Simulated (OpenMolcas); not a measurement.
# Ir⁶⁺ among point charges: CASSCF and CASPT2 levels and susceptibility, part 2 of 2

How does a field of 6 point charges split the states of Ir⁶⁺, and what χT follows?

OpenMolcas 26.06; ANO-RCC-VTZP, DKH2, active space 3 electrons in 5 orbitals (5d), orbitals: per spin and parity. Surroundings: 6 point charges of -1.7 e arranged as an octahedron (Oh), 1.99 Å from the ion.

## 5. State interaction with spin-orbit coupling

File a.inp:

```
&RASSI
NrOfJobIphs=2 10 40
1 2 3 4 5 6 7 8 9 10
1 2 3 4 5 6 7 8 9 10 11 12 13 14 15 16 17 18 19 20 21 22 23 24 25 26 27
28 29 30 31 32 33 34 35 36 37 38 39 40
IphNames
JOB001
JOB002
EJob
SpinOrbit
DIPRint=1.0
SOCoupling=1000.0
Subsets=2
Property=9
'ANGMOM' 1 'ANGMOM' 2 'ANGMOM' 3 'MLTPL  1' 1 'MLTPL  1' 2 'MLTPL  1' 3
'AMFI' 1 'AMFI' 2 'AMFI' 3
SOProperty=3
'ANGMOM' 1 'ANGMOM' 2 'ANGMOM' 3
```

Output:

```text
SPIN-FREE ENERGIES:
  (Shifted by EMIN (a.u.) =     -17818.8149559414)

 SF State       Relative EMIN(au)   Rel lowest level(eV)    D:o, cm**(-1)      L_eff

     1             0.0000000000        0.0000000000              0.0000         3.0
     2             0.0281537523        0.7661026278           6179.0344         3.0
     3             0.0281537523        0.7661026278           6179.0344         3.0
     4             0.0281537523        0.7661026278           6179.0344         3.0
     5             0.0482457574        1.3128339397          10588.7198         2.9
     6             0.0482457574        1.3128339397          10588.7198         2.9
     7             0.0482457574        1.3128339397          10588.7198         2.9
    11             0.0832300895        2.2648061115          18266.8932         4.0
    12             0.0832300895        2.2648061115          18266.8932         4.0
    13             0.0859600288        2.3390915445          18866.0456         4.0
    14             0.0859600288        2.3390915445          18866.0456         4.0
    15             0.0859600288        2.3390915445          18866.0456         4.0
    16             0.1008811209        2.7451151451          22140.8468         4.0
     8             0.1027840842        2.7968974139          22558.4990         1.2
     9             0.1027840842        2.7968974139          22558.4990         1.2
    10             0.1027840842        2.7968974139          22558.4990         1.2
    17             0.1053525756        2.8667896274          23122.2177         3.7
    18             0.1053525756        2.8667896274          23122.2177         3.7
    19             0.1053525756        2.8667896274          23122.2177         3.7
    20             0.1151243752        3.1326938406          25266.8798         4.6
    21             0.1151243752        3.1326938406          25266.8798         4.6
    22             0.1151243752        3.1326938406          25266.8798         4.6
    23             0.1182656171        3.2181713863          25956.3027         4.1
    24             0.1182656171        3.2181713863          25956.3027         4.1
    25             0.1182656171        3.2181713863          25956.3027         4.1
    26             0.1274376663        3.4677555611          27969.3348         3.8
    27             0.1274376663        3.4677555611          27969.3348         3.8
    28             0.1360073530        3.7009486136          29850.1637         3.2
    29             0.1360073530        3.7009486136          29850.1637         3.2
    30             0.1360073530        3.7009486136          29850.1637         3.2
    31             0.1457695647        3.9665919273          31992.7215         4.8
    32             0.1457695647        3.9665919273          31992.7215         4.8
    33             0.1457695647        3.9665919273          31992.7215         4.8
    34             0.1505379537        4.0963464023          33039.2619         3.1
    35             0.1505379537        4.0963464023          33039.2619         3.1
    36             0.1505379537        4.0963464023          33039.2619         3.1
    37             0.1683882663        4.5820781525          36956.9527         3.7
    38             0.1683882663        4.5820781525          36956.9527         3.7
    39             0.1876146820        5.1052555772          41176.6632         3.0
    40             0.1918045011        5.2192663626          42096.2222         3.0
Eigenvalues of complex Hamiltonian:
   -----------------------------------
  (Shifted by EMIN (a.u.) =     -17818.8149559414)

 SO State       Relative EMIN(au)   Rel lowest level(eV)    D:o, cm**(-1)     J-value

     1            -0.0487210117        0.0000000001              0.0000         1.5
     2            -0.0487210117        0.0000000000              0.0000         1.4
     3            -0.0487210117        0.0000000000              0.0000         1.3
     4            -0.0487210117        0.0000000001              0.0000         1.4
     5            -0.0107343849        1.0336687730           8337.1009         2.0
     6            -0.0107343849        1.0336687731           8337.1009         2.1
     7            -0.0107343849        1.0336687731           8337.1009         2.1
     8            -0.0107343849        1.0336687730           8337.1009         2.0
     9            -0.0014866977        1.2853111628          10366.7337         2.0
    10            -0.0014866977        1.2853111628          10366.7337         2.0
    11             0.0188075056        1.8375445656          14820.7964         2.8
    12             0.0188075056        1.8375445656          14820.7964         2.8
    13             0.0188075056        1.8375445657          14820.7964         2.7
    14             0.0188075056        1.8375445657          14820.7964         2.7
    15             0.0190861929        1.8451280356          14881.9612         2.8
    16             0.0190861929        1.8451280356          14881.9612         2.8
    17             0.0279093741        2.0852190258          16818.4257         2.7
    18             0.0279093741        2.0852190258          16818.4257         2.7
    19             0.0309446632        2.1678134513          17484.5946         2.9
    20             0.0309446632        2.1678134513          17484.5946         2.9
    21             0.0309446633        2.1678134514          17484.5946         3.0
    22             0.0309446633        2.1678134514          17484.5946         3.0
    23             0.0374583484        2.3450598542          18914.1833         3.1
    24             0.0374583484        2.3450598543          18914.1833         3.2
    25             0.0374583484        2.3450598542          18914.1833         3.1
    26             0.0374583484        2.3450598543          18914.1833         3.2
    27             0.0472749157        2.6121822570          21068.6708         3.1
    28             0.0472749157        2.6121822570          21068.6708         3.1
    29             0.0550437101        2.8235819226          22773.7241         2.6
    30             0.0550437101        2.8235819226          22773.7241         2.6
    31             0.0550437101        2.8235819226          22773.7241         2.7
    32             0.0550437101        2.8235819226          22773.7241         2.8
    33             0.0552805744        2.8300273296          22825.7098         2.0
    34             0.0552805744        2.8300273296          22825.7098         2.0
    35             0.0809006820        3.5271859728          28448.6734         2.9
    36             0.0809006820        3.5271859728          28448.6734         2.9
    37             0.0809006820        3.5271859729          28448.6734         3.3
    38             0.0809006820        3.5271859729          28448.6734         3.3
    39             0.0849246089        3.6366826014          29331.8233         2.7
    40             0.0849246089        3.6366826014          29331.8233         2.7
    41             0.0899813905        3.7742846384          30441.6586         3.2
Weights of the five most important spin-orbit-free states for each spin-orbit state.

 SO State  Total energy (au)           Spin-free states, spin, and weights
 -------------------------------------------------------------------------------------------------------
    1        -0.048721       1 1.5  0.3600    2 1.5  0.1385    4 1.5  0.1155    3 1.5  0.0917    7 1.5  0.0457
    2        -0.048721       1 1.5  0.3600    3 1.5  0.1337    4 1.5  0.1298    2 1.5  0.0821    7 1.5  0.0477
    3        -0.048721       1 1.5  0.3600    3 1.5  0.1403    4 1.5  0.1096    2 1.5  0.0957    7 1.5  0.0501
    4        -0.048721       1 1.5  0.3600    2 1.5  0.1446    4 1.5  0.1058    3 1.5  0.0952    5 1.5  0.0512
    5        -0.010734       1 1.5  0.2293    2 1.5  0.1465    4 1.5  0.1386    6 1.5  0.1184    3 1.5  0.1035
    6        -0.010734       1 1.5  0.2293    3 1.5  0.1563    7 1.5  0.1281    4 1.5  0.1199    2 1.5  0.1123
    7        -0.010734       1 1.5  0.2293    3 1.5  0.1551    7 1.5  0.1247    4 1.5  0.1240    2 1.5  0.1094
    8        -0.010734       1 1.5  0.2293    2 1.5  0.1499    4 1.5  0.1355    6 1.5  0.1182    3 1.5  0.1031
    9        -0.001487       2 1.5  0.2014    4 1.5  0.2014    3 1.5  0.2014    7 1.5  0.1132    6 1.5  0.1132
   10        -0.001487       2 1.5  0.2014    4 1.5  0.2014    3 1.5  0.2014    7 1.5  0.1132    5 1.5  0.1132
   11         0.018808       1 1.5  0.2434    7 1.5  0.1348    2 1.5  0.1065    3 1.5  0.1045    4 1.5  0.0953
   12         0.018808       1 1.5  0.2434    7 1.5  0.1348    2 1.5  0.1065    3 1.5  0.1045    4 1.5  0.0953
```

These steps: 11 s of run time, 1 thread of Arm Neoverse V1, shared host.

States without spin-orbit coupling:

| state | degeneracy | E (cm-1) | free-ion L (%) |
| --- | --- | --- | --- |
| 4A2 | 1 | 0 | F (100) |
| 4T2 | 3 | 6179 | F (100) |
| 4T1 | 3 | 10589 | F (95) |
| 2E | 2 | 18267 | G (74) |
| 2T1 | 3 | 18866 | G (61) |
| 2A1 | 1 | 22141 | G (100) |
| 4T1 | 3 | 22558 | P (95) |
| 2T2 | 3 | 23122 | G (71) |
| 2T2 | 3 | 25267 | H (71) |
| 2T1 | 3 | 25956 | H (54) |
| 2E | 2 | 27969 | H (52) |
| 2T1 | 3 | 29850 | P (55) |
| 2T1 | 3 | 31993 | H (81) |
| 2T2 | 3 | 33039 | D (66) |
| 2E | 2 | 36957 | D (43) |
| 2A2 | 1 | 41177 | F (100) |
| 2T2 | 3 | 42096 | F (96) |
| 2T1 | 3 | 44605 | F (94) |
| 2E | 2 | 63641 | D (99) |
| 2T2 | 3 | 64987 | D (97) |

With spin-orbit coupling:

| E (cm-1) | Degeneracy | Label | 2S+1 | g |
| --- | --- | --- | --- | --- |
| 0.0 | 4 | Γ8 | 4 |  |
| 8337 | 4 | Γ8 | 4 |  |
| 10367 | 2 | Γ7 | 4 | 0.64 0.64 0.64 |
| 14821 | 4 | Γ8 | 4 |  |
| 14882 | 2 | Γ6 | 4 | 2.85 2.85 2.85 |
| 16818 | 2 | Γ7 | 4 | 2.52 2.52 2.52 |
| 17485 | 4 | Γ8 | 2 |  |
| 18914 | 4 | Γ8 | 4 |  |
| 21069 | 2 | Γ6 | 4 | 3.98 3.98 3.98 |
| 22774 | 4 | Γ8 | 4 |  |
| 22826 | 2 | Γ6 | 2 | 2.01 2.01 2.01 |
| 28449 | 4 | Γ8 | 2 |  |
| 29332 | 2 | Γ6 | 2 | 1.35 1.35 1.35 |
| 30442 | 4 | Γ8 | 2 |  |
| 31677 | 2 | Γ7 | 2 | 2.57 2.57 2.57 |
| 32126 | 4 | Γ8 | 2 |  |
| 33081 | 2 | Γ6 | 2 | 3.35 3.35 3.35 |
| 33152 | 2 | Γ7 | 4 | 2.56 2.56 2.56 |
| 33551 | 4 | Γ8 | 4 |  |
| 38652 | 2 | Γ6 | 2 | 1.43 1.43 1.43 |
| 39160 | 4 | Γ8 | 2 |  |
| 39366 | 4 | Γ8 | 2 |  |
| 39641 | 2 | Γ7 | 2 | 3.63 3.63 3.63 |
| 41867 | 4 | Γ8 | 2 |  |

Principal g values are given for doublets only; a zero marks a field direction without first-order Zeeman splitting.

Powder χT (cm³ K/mol): 0.10 at 2 K, 0.10 at 5 K, 0.10 at 10 K, 0.10 at 20 K, 0.10 at 50 K, 0.11 at 100 K, 0.11 at 150 K, 0.11 at 200 K, 0.12 at 250 K, 0.12 at 300 K.

A ligand-field fit to the states below 45000 cm-1 gives 10Dq = 6319 cm-1, B = 966 cm-1 and C = 4049 cm-1 (C/B = 4.19), with a deviation of 98 cm-1.

Orbitals of the lowest block (energies include the constant potential of the surroundings):

| shell | space | energy (hartree) | mean occupation | ⟨r²⟩ (bohr²) |
| --- | --- | --- | --- | --- |
| 1s | inactive | -2806.5928 | 2.000 | 0.000388 |
| 2s | inactive | -497.0489 | 2.000 | 0.00633 |
| 2p | inactive | -433.9168 | 6.000 | 0.00529 |
| 3s | inactive | -118.9411 | 2.000 | 0.0413 |
| 3p | inactive | -100.0360 | 6.000 | 0.0421 |
| 3d | inactive | -78.2169 | 10.000 | 0.0352 |
| 4s | inactive | -26.9067 | 2.000 | 0.203 |
| 4p | inactive | -20.5591 | 6.000 | 0.229 |
| 4d | inactive | -12.4061 | 10.000 | 0.264 |
| 4f | inactive | -3.3438 | 14.000 | 0.337 |
| 5s | inactive | -4.4565 | 2.000 | 1.06 |
| 5p | inactive | -2.6162 | 6.000 | 1.35 |
| 5d | RAS2 |  | 3.000 | 2.20 |

## 6. CASPT2: IPEA 0.25, imaginary shift 0.1 (closed shells correlated: 5s 5p)

File a.inp:

```
>>> COPY JOB001 $Project.JobIph
&CASPT2
Multistate=10 1 2 3 4 5 6 7 8 9 10
NoMult
Frozen=14 16
IPEA=0.25
Imaginary=0.1
MaxIter=60
WThr=0.0 0.3 0.05
PrWF=0.5
NoMix
>>> COPY JOB002 $Project.JobIph
&CASPT2
Multistate=40 1 2 3 4 5 6 7 8 9 10 11 12 13 14 15 16 17 18 19 20 21 22
23 24 25 26 27 28 29 30 31 32 33 34 35 36 37 38 39 40
NoMult
Frozen=14 16
IPEA=0.25
Imaginary=0.1
MaxIter=60
WThr=0.0 0.3 0.05
PrWF=0.5
NoMix
```

Launch:

```sh
> OMP_NUM_THREADS=1 MOLCAS_MEM=1689 MOLCAS_PROJECT=a pymolcas a.inp > a.log
```

Output:

```text
Orbital specifications:
      -----------------------

      Symmetry species                           1   2
                                                ag  au
      Frozen orbitals                           14  16
      Inactive orbitals                          1   3
      Active orbitals                            5   0
      Secondary orbitals                        22  23
      Deleted orbitals                           0   0
      Number of basis functions                 42  42
Type of calculation                        SS-CASPT2
      Fock operator                              state-specific
      IPEA shift                                 0.25
      Real shift                                 0.00
      Imaginary shift                            0.10
      The input orbitals will be transformed to quasi-canonical
Reference energy:      -17818.8149559414
      E2 (Non-variational):      -0.2318083979
      Shift correction:          -0.0000553563
      E2 (Variational):          -0.2318637542
      Total energy:          -17819.0468196956
      Residual norm:              0.0000003307
      Reference weight:           0.96726
      Contributions to the CASPT2 correlation energy
      Active & Virtual Only:         -0.0141660844
      One Inactive Excited:          -0.1081101391
      Two Inactive Excited:          -0.1095321744
Reference energy:      -17818.7868021892
      E2 (Non-variational):      -0.2330026573
      Shift correction:          -0.0000566750
      E2 (Variational):          -0.2330593323
      Total energy:          -17819.0198615214
      Residual norm:              0.0000004701
      Reference weight:           0.96684
      Contributions to the CASPT2 correlation energy
      Active & Virtual Only:         -0.0145861387
      One Inactive Excited:          -0.1088305489
      Two Inactive Excited:          -0.1095859698
::    CASPT2 Root  1     Total energy: -17819.04681970
::    CASPT2 Root  2     Total energy: -17819.01986152
::    CASPT2 Root  3     Total energy: -17819.01931004
::    CASPT2 Root  4     Total energy: -17819.01941661
::    CASPT2 Root  5     Total energy: -17819.00002742
::    CASPT2 Root  6     Total energy: -17818.99977764
::    CASPT2 Root  7     Total energy: -17819.00026318
::    CASPT2 Root  8     Total energy: -17818.95514434
::    CASPT2 Root  9     Total energy: -17818.95468820
::    CASPT2 Root 10     Total energy: -17818.95471600
Orbital specifications:
      -----------------------

      Symmetry species                           1   2
                                                ag  au
      Frozen orbitals                           14  16
      Inactive orbitals                          1   3
      Active orbitals                            5   0
      Secondary orbitals                        22  23
      Deleted orbitals                           0   0
      Number of basis functions                 42  42
Type of calculation                        SS-CASPT2
      Fock operator                              state-specific
      IPEA shift                                 0.25
      Real shift                                 0.00
      Imaginary shift                            0.10
      The input orbitals will be transformed to quasi-canonical
Reference energy:      -17818.7317258520
      E2 (Non-variational):      -0.2423551458
      Shift correction:          -0.0000717028
      E2 (Variational):          -0.2424268487
      Total energy:          -17818.9741527007
      Residual norm:              0.0000002738
      Reference weight:           0.96408
      Contributions to the CASPT2 correlation energy
      Active & Virtual Only:         -0.0217347107
      One Inactive Excited:          -0.1097616014
      Two Inactive Excited:          -0.1108588337
Reference energy:      -17818.7317258520
      E2 (Non-variational):      -0.2421986451
      Shift correction:          -0.0000715819
      E2 (Variational):          -0.2422702270
      Total energy:          -17818.9739960789
      Residual norm:              0.0000002789
      Reference weight:           0.96413
      Contributions to the CASPT2 correlation energy
      Active & Virtual Only:         -0.0217367187
      One Inactive Excited:          -0.1096036376
      Two Inactive Excited:          -0.1108582888
::    CASPT2 Root  1     Total energy: -17818.97415270
::    CASPT2 Root  2     Total energy: -17818.97399608
::    CASPT2 Root  3     Total energy: -17818.97195933
::    CASPT2 Root  4     Total energy: -17818.97202428
::    CASPT2 Root  5     Total energy: -17818.97199608
::    CASPT2 Root  6     Total energy: -17818.95819485
::    CASPT2 Root  7     Total energy: -17818.95435412
::    CASPT2 Root  8     Total energy: -17818.95454271
::    CASPT2 Root  9     Total energy: -17818.95453575
::    CASPT2 Root 10     Total energy: -17818.94384715
::    CASPT2 Root 11     Total energy: -17818.94420161
::    CASPT2 Root 12     Total energy: -17818.94418936
::    CASPT2 Root 13     Total energy: -17818.94168323
::    CASPT2 Root 14     Total energy: -17818.94203586
::    CASPT2 Root 15     Total energy: -17818.94210602
::    CASPT2 Root 16     Total energy: -17818.93367967
::    CASPT2 Root 17     Total energy: -17818.93366766
::    CASPT2 Root 18     Total energy: -17818.92812735
::    CASPT2 Root 19     Total energy: -17818.92820080
::    CASPT2 Root 20     Total energy: -17818.92818291
::    CASPT2 Root 21     Total energy: -17818.91181236
::    CASPT2 Root 22     Total energy: -17818.91151110
::    CASPT2 Root 23     Total energy: -17818.91177722
::    CASPT2 Root 24     Total energy: -17818.90925111
::    CASPT2 Root 25     Total energy: -17818.90878602
::    CASPT2 Root 26     Total energy: -17818.90936627
::    CASPT2 Root 27     Total energy: -17818.88938887
::    CASPT2 Root 28     Total energy: -17818.88928737
::    CASPT2 Root 29     Total energy: -17818.88361209
::    CASPT2 Root 30     Total energy: -17818.87892640
```

This run took 8.4 s in all on 1 thread of Arm Neoverse V1, shared host.

SS-CASPT2: lowest energy less the reference's lowest, -0.2319 hartree; reference weights 0.960 to 0.967.

States without spin-orbit coupling:

| state | degeneracy | E (cm-1) | free-ion L (%) |
| --- | --- | --- | --- |
| 4A2 | 1 | 0 | F (100) |
| 4T2 | 3 | 5990 | F (100) |
| 4T1 | 3 | 10271 | F (95) |
| 2E | 2 | 15966 | G (74) |
| 2T1 | 3 | 16423 | G (61) |
| 2A1 | 1 | 19451 | G (100) |
| 4T1 | 3 | 20185 | P (95) |
| 2T2 | 3 | 20267 | G (71) |
| 2T2 | 3 | 22549 | H (71) |
| 2T1 | 3 | 23018 | H (54) |
| 2E | 2 | 24833 | H (52) |
| 2T1 | 3 | 26041 | P (55) |
| 2T1 | 3 | 29655 | H (81) |
| 2T2 | 3 | 30218 | D (66) |
| 2E | 2 | 34563 | D (43) |
| 2A2 | 1 | 35820 | F (100) |
| 2T2 | 3 | 36853 | F (96) |
| 2T1 | 3 | 39362 | F (94) |
| 2E | 2 | 56624 | D (99) |
| 2T2 | 3 | 58293 | D (97) |

With spin-orbit coupling:

```tsv
E (cm-1)	Degeneracy	Label	2S+1	g
0	4	Γ8	4	
8500	4	Γ8	4	
10600	2	Γ7	4	0.70 0.70 0.70
14770	2	Γ6	4	2.79 2.79 2.79
14790	4	Γ8	4	
16410	4	Γ8	2	
16650	2	Γ7	4	2.57 2.57 2.57
17980	4	Γ8	2	
20100	2	Γ6	4	3.74 3.74 3.74
20950	2	Γ6	2	2.12 2.12 2.12
21080	4	Γ8	2	
27530	4	Γ8	2	
27740	2	Γ6	2	1.60 1.60 1.60
29360	4	Γ8	4	
29800	2	Γ7	2	2.60 2.60 2.60
30470	4	Γ8	2	
31100	2	Γ7	4	2.53 2.53 2.53
31420	2	Γ6	2	3.51 3.51 3.51
31730	4	Γ8	4	
36400	2	Γ6	2	1.35 1.35 1.35
37080	4	Γ8	2	
37440	4	Γ8	2	
37560	2	Γ7	2	3.63 3.63 3.63
39700	4	Γ8	2
```

Powder χT (cm³ K/mol): 0.10 at 2 K, 0.10 at 5 K, 0.10 at 10 K, 0.10 at 20 K, 0.10 at 50 K, 0.11 at 100 K, 0.11 at 150 K, 0.12 at 200 K, 0.12 at 250 K, 0.12 at 300 K.

## 7. The methods side by side

A. CASSCF
B. SS-CASPT2, IPEA 0.25, imaginary shift 0.1 (closed shells correlated: 5s 5p)

| method | ground state | first state of that spin (cm-1) | first gap with spin-orbit (cm-1) | χT at 300 K |
| --- | --- | --- | --- | --- |
| A | 4A2 | 4T2 6179 | 8337.1 | 0.12 |
| B | 4A2 | 4T2 5990 | 8499.1 | 0.12 |

## 8. What came out

The summary covers parts 1 to 2.

| quantity | value |
| --- | --- |
| method | SS-CASPT2, IPEA 0.25, imaginary shift 0.1 (closed shells correlated: 5s 5p) |
| spin-free ground state | 4A2, 1-fold in its orbital part |
| first state of the same spin within the active space | 4T2 at 5990 cm⁻¹ |
| lowest level | 4-fold Γ8 |
| next level | 8499.1 cm⁻¹ |
| χT at 300 K | 0.12 cm³ K/mol |
| effective moment at 300 K | 0.99 μB |

Cost by method:

| method | time of its own steps | time with the reference |
| --- | --- | --- |
| A. CASSCF | 11 s | 11 s |
| B. SS-CASPT2, IPEA 0.25, imaginary shift 0.1, +5s 5p | 8.4 s | 19 s |

Times are of one thread on a shared host.

What this shows: The spin-free ground state (4A2) comes to 100 % from free-ion F terms and keeps the highest spin of the shell. χT at 300 K is 0.12, against 1.88 cm³ K/mol for the spin alone, so spin-orbit coupling lowers it. CASPT2 does not keep the components of a term degenerate, and the means are used. The field of point charges can differ much from that of real complexes. This is an electrostatic model: the charges have no orbitals.
